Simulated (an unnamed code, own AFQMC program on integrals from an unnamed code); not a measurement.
# Co+ (quintet): AFQMC on the coupled-cluster ladder, def2-TZVPP, part 2 of 2

unnamed code, Gaussian basis, and an in-house AFQMC program on its integrals; all values are calculated; def2-TZVPP, frozen cores.

### Step 13. CCSD(T) on UHF

Contents of in.yaml:

```yaml
crystal:
  periodic: [false, false, false]
  atoms:
    - {symbol: Co, position_ang: [0.000000, 0.000000, 0.000000]}
basis:
  gaussian: {orbitals: def2-TZVPP}
total_charge: 1
magnetization: {spin_polarized: true, initial_magnetization: 4}
correlation: {method: ccsd_t, electrons: outside_noble_gas, hamiltonian_folder: ham}
```

Started as:

```sh
$ dft run in.yaml --threads 1 --pin off --events-out ev --progress --plain --max-ram 15360MiB --backend cuda --devices 0, --max-vram 18GiB
```

Output, cut to the lines that bear on the results:

```text
Functional definition: HF
  name "HF"
  cite "Fock, Z. Phys. 61, 126 (1930) doi:10.1007/BF01340294"
  parent pbe
[...]
451 factors; integrals over basis functions are off by at most 1.9e-4 eV
[...]
mean field -37583.03830413 eV, -1381.1511829786 hartree, gradient 7.0e-7 eV, S^2 6.002576; 13 other end points of the search recorded, 0 dependent functions left out
determinant -37583.03830413 eV, -1381.1511829786 hartree, with singles and doubles -37588.49714295 eV, -1381.3517916049 hartree
determinant -37582.58308138 eV, -1381.1344538510 hartree, with singles and doubles -37588.24036138 eV, -1381.3423550564 hartree
determinant -37581.25436382 eV, -1381.0856243813 hartree, with singles and doubles -37587.19184554 eV, -1381.3038228098 hartree
determinant -37577.80234513 eV, -1380.9587650342 hartree, with singles and doubles -37583.25896441 eV, -1381.1592920942 hartree
determinant -37577.50440420 eV, -1380.9478159070 hartree, with singles and doubles -37583.00691658 eV, -1381.1500295073 hartree
determinant -37583.03830413 eV, -1381.1511829786 hartree, with singles and doubles -37588.47721856 eV, -1381.3510593973 hartree
determinant -37582.58308138 eV, -1381.1344538510 hartree, with singles and doubles -37588.19388953 eV, -1381.3406472472 hartree
9 core orbitals not correlated: weight in the atoms' cores, before any rotation towards them, 1.000 or more for the frozen orbitals, at most 0.000 for the correlated occupied ones
reference -37583.03830413 eV, -1381.1511829786 hartree; 6, 2 occupied and 49, 53 virtual orbitals, 451 factors
second order -5.48539025 eV of doubles, -0.00000000 eV of singles
cycle   1  -5.43891200 eV  change    2.4e-6 eV  update   2.3e-6
perturbative correction -0.12065134 eV, -0.0044338550 hartree
Total energy: -37588.59786748 eV, -1381.3554931630 hartree
```

It took 14 s on 1 × NVIDIA H100 80GB HBM3 with 1 thread of AMD EPYC 7R13 (Zen 3), shared host; peak host memory 1.6 GiB.

From the report: ⟨S²⟩ of the determinant 6.003 (pure quintet: 6.00); correlation -5.5596 eV; T1 0.010; largest double amplitude 0.02.

This run also writes the integrals to the folder ham.

### Step 14. CCSDT(Q) on UHF

Changes to in.yaml since step 13:

```diff
@@ -8,2 +8,2 @@
 magnetization: {spin_polarized: true, initial_magnetization: 4}
-correlation: {method: ccsd_t, electrons: outside_noble_gas, hamiltonian_folder: ham}
+correlation: {method: ccsdt_q, electrons: outside_noble_gas}
```

Launched as before.

Output, cut to the lines that bear on the results:

```text
Functional definition: HF
  name "HF"
  cite "Fock, Z. Phys. 61, 126 (1930) doi:10.1007/BF01340294"
  parent pbe
[...]
714 factors; integrals over basis functions are off by at most 3.9e-8 eV
[...]
mean field -37583.03830899 eV, -1381.1511831569 hartree, gradient 1.1e-6 eV, S^2 6.002576; 13 other end points of the search recorded, 0 dependent functions left out
determinant -37583.03830899 eV, -1381.1511831569 hartree, with singles and doubles -37588.49760781 eV, -1381.3518086882 hartree
determinant -37582.58308625 eV, -1381.1344540299 hartree, with singles and doubles -37588.24209588 eV, -1381.3424187980 hartree
determinant -37581.25436875 eV, -1381.0856245625 hartree, with singles and doubles -37587.18638491 eV, -1381.3036221354 hartree
determinant -37578.18236456 eV, -1380.9727304906 hartree, with singles and doubles -37583.44992036 eV, -1381.1663095959 hartree
determinant -37578.17889623 eV, -1380.9726030321 hartree, with singles and doubles -37583.44450438 eV, -1381.1661105624 hartree
determinant -37583.03830899 eV, -1381.1511831569 hartree, with singles and doubles -37588.47722143 eV, -1381.3510595026 hartree
determinant -37582.58308625 eV, -1381.1344540299 hartree, with singles and doubles -37588.19389452 eV, -1381.3406474306 hartree
9 core orbitals not correlated: weight in the atoms' cores, before any rotation towards them, 1.000 or more for the frozen orbitals, at most 0.000 for the correlated occupied ones
reference -37583.03830899 eV, -1381.1511831569 hartree; 6, 2 occupied and 49, 53 virtual orbitals, 714 factors
second order -5.48539119 eV of doubles, -0.00000000 eV of singles
cycle   1  -5.35696100 eV  change    1.3e-1 eV  update   4.6e-2
[...]
cycle  17  -5.56148927 eV  change    3.1e-8 eV  update   6.4e-7
perturbative correction -0.00021368 eV, -0.0000078525 hartree
Total energy: -37588.60001193 eV, -1381.3555719703 hartree
```

It took 16 s on 1 × NVIDIA H100 80GB HBM3 with 1 thread of AMD EPYC 7R13 (Zen 3), shared host; peak host memory 1.6 GiB.

From the report: ⟨S²⟩ of the determinant 6.003 (pure quintet: 6.00); correlation -5.5617 eV; T1 0.010; largest double amplitude 0.02.

### Step 15. CCSD(T) on UHF

Contents of in.yaml:

```yaml
crystal:
  periodic: [false, false, false]
  atoms:
    - {symbol: Co, position_ang: [0.000000, 0.000000, 0.000000]}
basis:
  gaussian: {orbitals: "def2-QZVPP.json"}
total_charge: 1
magnetization: {spin_polarized: true, initial_magnetization: 4}
correlation: {method: ccsd_t, electrons: outside_noble_gas}
```

The command is unchanged.

Output, cut to the lines that bear on the results:

```text
Functional definition: HF
  name "HF"
  cite "Fock, Z. Phys. 61, 126 (1930) doi:10.1007/BF01340294"
  parent pbe
[...]
705 factors; integrals over basis functions are off by at most 1.7e-4 eV
[...]
mean field -37583.82929167 eV, -1381.1802512345 hartree, gradient 1.2e-6 eV, S^2 6.002666; 12 other end points of the search recorded, 0 dependent functions left out
determinant -37583.82929167 eV, -1381.1802512345 hartree, with singles and doubles -37589.67144184 eV, -1381.3949462932 hartree
determinant -37583.37407535 eV, -1381.1635223433 hartree, with singles and doubles -37589.41225319 eV, -1381.3854212861 hartree
determinant -37582.04982431 eV, -1381.1148570149 hartree, with singles and doubles -37588.34468939 eV, -1381.3461890401 hartree
determinant -37579.04221297 eV, -1381.0043293368 hartree, with singles and doubles -37584.62666134 eV, -1381.2095540294 hartree
determinant -37583.82929167 eV, -1381.1802512345 hartree, with singles and doubles -37589.62021292 eV, -1381.3930636651 hartree
determinant -37583.37407535 eV, -1381.1635223433 hartree, with singles and doubles -37589.33294842 eV, -1381.3825068896 hartree
9 core orbitals not correlated: weight in the atoms' cores, before any rotation towards them, 1.000 or more for the frozen orbitals, at most 0.000 for the correlated occupied ones
reference -37583.82929167 eV, -1381.1802512345 hartree; 6, 2 occupied and 85, 89 virtual orbitals, 705 factors
second order -5.85800290 eV of doubles, -0.00000000 eV of singles
cycle   1  -5.79092063 eV  change    6.2e-7 eV  update   3.2e-6
perturbative correction -0.15087806 eV, -0.0055446665 hartree
Total energy: -37589.77109036 eV, -1381.3986083088 hartree
```

Run time: 13 s. Hardware: 1 × NVIDIA H100 80GB HBM3 with 1 thread of AMD EPYC 7R13 (Zen 3), shared host; peak host memory 1.6 GiB.

From the report: ⟨S²⟩ of the determinant 6.003 (pure quintet: 6.00); correlation -5.9418 eV; T1 0.012; largest double amplitude 0.02.

### Step 16. Phaseless AFQMC, CISD trial on UHF

It reads the integrals that the CCSD(T) run on this determinant wrote.

Started as:

```sh
$ afqmc ham --method phaseless --trial cisd --walkers 3400 --populations 20 --least-time 60 --time-step 0.005 --steps-per-block 50 --equilibration-blocks 40 --max-blocks 4000 --target-error 0.00017 --factor-cut 1e-05 --start spin_pure --seed 3807 --release-times 0.24,0.6,1.2,2,3,4.2 --release-step 0.04 --release-every 3 --taylor-order 6
```

Output:

```text
orbitals 55  electrons 6 2  factors 428 of 451
reference energy -1381.15118298 Eh
CCSD correlation -0.19987635 Eh in 9 cycles, weight of the determinant in the CISD state 0.9656
energy of the start -1381.351068 Eh
 block  time / (1/Eh)  mean weight  energy / Eh
     1     0.250  0.9996  -1381.352436
     2     0.500  1.0000  -1381.353736
     3     0.750  0.9999  -1381.354585
     4     1.000  1.0004  -1381.354813
     5     1.250  1.0003  -1381.354987
     6     1.500  1.0002  -1381.354951
     7     1.750  1.0001  -1381.355642
     8     2.000  1.0005  -1381.355934
     9     2.250  0.9997  -1381.355701
    10     2.500  1.0003  -1381.354688
    11     2.750  0.9999  -1381.354566
    13     3.250  0.9997  -1381.355499
    15     3.750  1.0005  -1381.355177
    17     4.250  0.9999  -1381.355326
    19     4.750  0.9997  -1381.355415
    21     5.250  1.0002  -1381.355179
    23     5.750  0.9994  -1381.355699
    25     6.250  0.9995  -1381.356381
    27     6.750  0.9998  -1381.356288
    29     7.250  1.0004  -1381.355345
    31     7.750  0.9991  -1381.355323
    33     8.250  0.9998  -1381.355452
    35     8.750  1.0000  -1381.355388
    37     9.250  0.9999  -1381.355138
    39     9.750  0.9995  -1381.355324
    41    10.250  1.0000  -1381.355120
    43    10.750  0.9998  -1381.354945
    45    11.250  1.0002  -1381.355271
    47    11.750  1.0004  -1381.354827
    49    12.250  1.0006  -1381.355399
    51    12.750  0.9997  -1381.355485
    53    13.250  1.0002  -1381.355105
    55    13.750  1.0002  -1381.355752
    57    14.250  0.9995  -1381.355561
    59    14.750  0.9993  -1381.355259
    61    15.250  1.0007  -1381.355387
    63    15.750  1.0004  -1381.355326
    65    16.250  0.9998  -1381.355447
    67    16.750  0.9999  -1381.355041
    69    17.250  1.0004  -1381.355254
    71    17.750  0.9993  -1381.355361
    73    18.250  1.0002  -1381.355531
    75    18.750  1.0000  -1381.355719
    77    19.250  0.9995  -1381.355258
    79    19.750  1.0001  -1381.355501
    81    20.250  1.0000  -1381.355508
    83    20.750  0.9998  -1381.355496
    85    21.250  0.9999  -1381.355888
    87    21.750  1.0002  -1381.355029
    89    22.250  1.0000  -1381.355489
error from the spread of 20 populations
released: time / (1/Eh)  energy / Eh  error  mean overlap
  0.24  -1381.355417  0.000050  0.9937
  0.60  -1381.355524  0.000061  0.9850
  1.20  -1381.355477  0.000070  0.9784
  2.00  -1381.355494  0.000078  0.9634
  3.00  -1381.355608  0.000096  0.9443
  4.20  -1381.355388  0.000135  0.9115
energy -1381.355328 +/- 0.000058 Eh
```

Energy -37588.5934 ± 0.0016 eV. Caveats: constraint bias not in the error.

### Step 17. Phaseless AFQMC, single-determinant trial on UHF

It reads the integrals that the CCSD(T) run on this determinant wrote.

Started as:

```sh
$ afqmc ham --method phaseless --trial hf --walkers 3400 --populations 20 --least-time 40 --time-step 0.005 --steps-per-block 20 --equilibration-blocks 160 --max-blocks 4000 --target-error 0.0008500000000000001 --factor-cut 1e-05 --start spin_pure --seed 4593 --taylor-order 6
```

Output:

```text
orbitals 55  electrons 6 2  factors 428 of 451
reference energy -1381.15118298 Eh
CCSD correlation -0.19987635 Eh in 9 cycles, weight of the determinant in the CISD state 0.9656
energy of the start -1381.151208 Eh
 block  time / (1/Eh)  mean weight  energy / Eh
     1     0.100  1.0029  -1381.260543
     2     0.200  1.0019  -1381.303775
     3     0.300  1.0016  -1381.322429
     4     0.400  1.0009  -1381.333709
     5     0.500  1.0009  -1381.339734
     6     0.600  1.0008  -1381.344357
     7     0.700  1.0005  -1381.344608
     8     0.800  1.0002  -1381.353362
     9     0.900  1.0001  -1381.353948
    10     1.000  1.0005  -1381.355997
    13     1.300  1.0002  -1381.350601
    19     1.900  0.9997  -1381.352387
    25     2.500  0.9999  -1381.359265
    31     3.100  0.9999  -1381.353542
    37     3.700  1.0006  -1381.350494
    43     4.300  1.0001  -1381.355152
    49     4.900  1.0002  -1381.352905
    55     5.500  1.0001  -1381.356038
    61     6.100  1.0000  -1381.354456
    67     6.700  0.9998  -1381.355710
    73     7.300  0.9999  -1381.351582
    79     7.900  1.0002  -1381.358935
    85     8.500  1.0002  -1381.350964
    91     9.100  1.0002  -1381.354364
    97     9.700  1.0001  -1381.354928
   103    10.300  0.9993  -1381.353597
   109    10.900  0.9994  -1381.349179
   115    11.500  0.9997  -1381.354188
   121    12.100  0.9997  -1381.352480
   127    12.700  1.0001  -1381.348008
   133    13.300  0.9997  -1381.354011
   139    13.900  1.0002  -1381.359788
   145    14.500  1.0012  -1381.351892
   151    15.100  1.0004  -1381.355914
   157    15.700  1.0012  -1381.354767
   163    16.300  1.0000  -1381.358666
   169    16.900  1.0001  -1381.355160
   175    17.500  1.0003  -1381.359351
   181    18.100  0.9996  -1381.354822
   187    18.700  0.9995  -1381.355573
   193    19.300  1.0000  -1381.354154
   199    19.900  1.0002  -1381.352285
   205    20.500  1.0010  -1381.344406
   211    21.100  0.9995  -1381.350769
   217    21.700  1.0004  -1381.358159
   223    22.300  1.0004  -1381.349485
   229    22.900  0.9999  -1381.357490
   235    23.500  1.0000  -1381.355478
error from the spread of 20 populations
energy -1381.353780 +/- 0.000601 Eh
```

Energy -37588.5512 ± 0.0163 eV. Caveats: constraint bias not in the error.

### Step 18. Free-projection AFQMC, CISD trial on UHF

It reads the integrals that the CCSD(T) run on this determinant wrote.

Started as:

```sh
$ afqmc ham --method free --trial cisd --walkers 3400 --time-step 0.03 --max-blocks 4000 --target-error 0.00034 --factor-cut 1e-05 --seed 2238 --times 0,0.3,0.6,1.2,1.8,2.4,3.6,4.8,6 --taylor-order 8
```

Output:

```text
orbitals 55  electrons 6 2  factors 428 of 451
reference energy -1381.15118298 Eh
CCSD correlation -0.19987635 Eh in 9 cycles, weight of the determinant in the CISD state 0.9656
repeat  energy at the last time / Eh  error
    10  -1381.355294  0.000173
    20  -1381.355431  0.000141
    30  -1381.355498  0.000107
time / (1/Eh)  energy / Eh  error  mean overlap
  0.00  -1381.351105  0.000013  1.0358
  0.30  -1381.354768  0.000023  1.0342
  0.60  -1381.355213  0.000031  1.0320
  1.20  -1381.355425  0.000030  1.0289
  1.80  -1381.355590  0.000046  1.0207
  2.40  -1381.355619  0.000063  1.0120
  3.60  -1381.355613  0.000064  1.0059
  4.80  -1381.355522  0.000092  1.0010
  6.00  -1381.355492  0.000104  0.9869
energy -1381.355492 +/- 0.000104 Eh
```

Hardware: 1 × NVIDIA H100 80GB HBM3 with 2 threads of AMD EPYC 7R13 (Zen 3), shared host.

Energy -37588.5978 ± 0.0028 eV. Caveats: remainder of the start not in the error.

### Step 19. AFQMC on the ladder

On the ROHF determinant, counted from CCSDT(Q) (a yardstick, not exact):

```csv
level,energy (eV),from CCSDT(Q) (kcal/mol),statistical error (kcal/mol)
HF,-37582.8547,+129.17,
MP2,-37588.3741,+1.90,
CCSD,-37588.3329,+2.84,
CCSD(T),-37588.4547,+0.04,
CCSDT(Q),-37588.4563,0.00,
"Phaseless AFQMC, CISD trial, step 0.005, 3400 walkers",-37588.4502,+0.14,0.03
"Phaseless AFQMC, single-determinant trial, step 0.005, 3400 walkers",-37588.3925,+1.47,0.43
"Free-projection AFQMC, CISD trial, step 0.03, 3400 walkers",-37588.4521,+0.10,0.07
```

On the UHF determinant, counted from CCSDT(Q) (a yardstick, not exact):

```csv
level,energy (eV),from CCSDT(Q) (kcal/mol),statistical error (kcal/mol)
HF,-37583.0383,+128.26,
MP2,-37588.5237,+1.76,
CCSD,-37588.4772,+2.83,
CCSD(T),-37588.5979,+0.05,
CCSDT(Q),-37588.6000,0.00,
"Phaseless AFQMC, CISD trial, step 0.005, 3400 walkers",-37588.5934,+0.15,0.04
"Phaseless AFQMC, single-determinant trial, step 0.005, 3400 walkers",-37588.5512,+1.12,0.38
"Free-projection AFQMC, CISD trial, step 0.03, 3400 walkers",-37588.5978,+0.05,0.06
```

The functionals' totals stand on their own zeros and serve differences with other points: PBE -37610.527 eV; r2SCAN -37616.981 eV; PBE0 -37611.429 eV; B3LYP -37618.576 eV; wB97M-V -37615.358 eV; B2PLYP -37610.063 eV.

### Step 20. Results

This closing draws on all 2 parts.

| quantity | value |
| --- | --- |
| CCSD(T) on ROHF from CCSDT(Q) | +0.04 kcal/mol |
| Phaseless AFQMC, CISD trial on ROHF from CCSDT(Q) | +0.14 ± 0.03 kcal/mol |
| Phaseless AFQMC, single-determinant trial on ROHF from CCSDT(Q) | +1.47 ± 0.43 kcal/mol |
| Free-projection AFQMC, CISD trial on ROHF from CCSDT(Q) | +0.10 ± 0.07 kcal/mol |
| CCSD(T) on UHF from CCSDT(Q) | +0.05 kcal/mol |
| Phaseless AFQMC, CISD trial on UHF from CCSDT(Q) | +0.15 ± 0.04 kcal/mol |
| Phaseless AFQMC, single-determinant trial on UHF from CCSDT(Q) | +1.12 ± 0.38 kcal/mol |
| Free-projection AFQMC, CISD trial on UHF from CCSDT(Q) | +0.05 ± 0.06 kcal/mol |

**Reading.** On ROHF the phaseless walk with the CISD trial lies +0.14 kcal/mol from CCSDT(Q), 4 times its error bar. Free projection has no constraint; at the last time it gives +0.10 ± 0.07 kcal/mol. On UHF the phaseless walk with the CISD trial lies +0.15 kcal/mol from CCSDT(Q), 4 times its error bar. Free projection has no constraint; at the last time it gives +0.05 ± 0.06 kcal/mol, and from a start that isn't spin pure other spins can mix in. Error bars are statistical and leave out the constraint, the time step and what remains of the start.
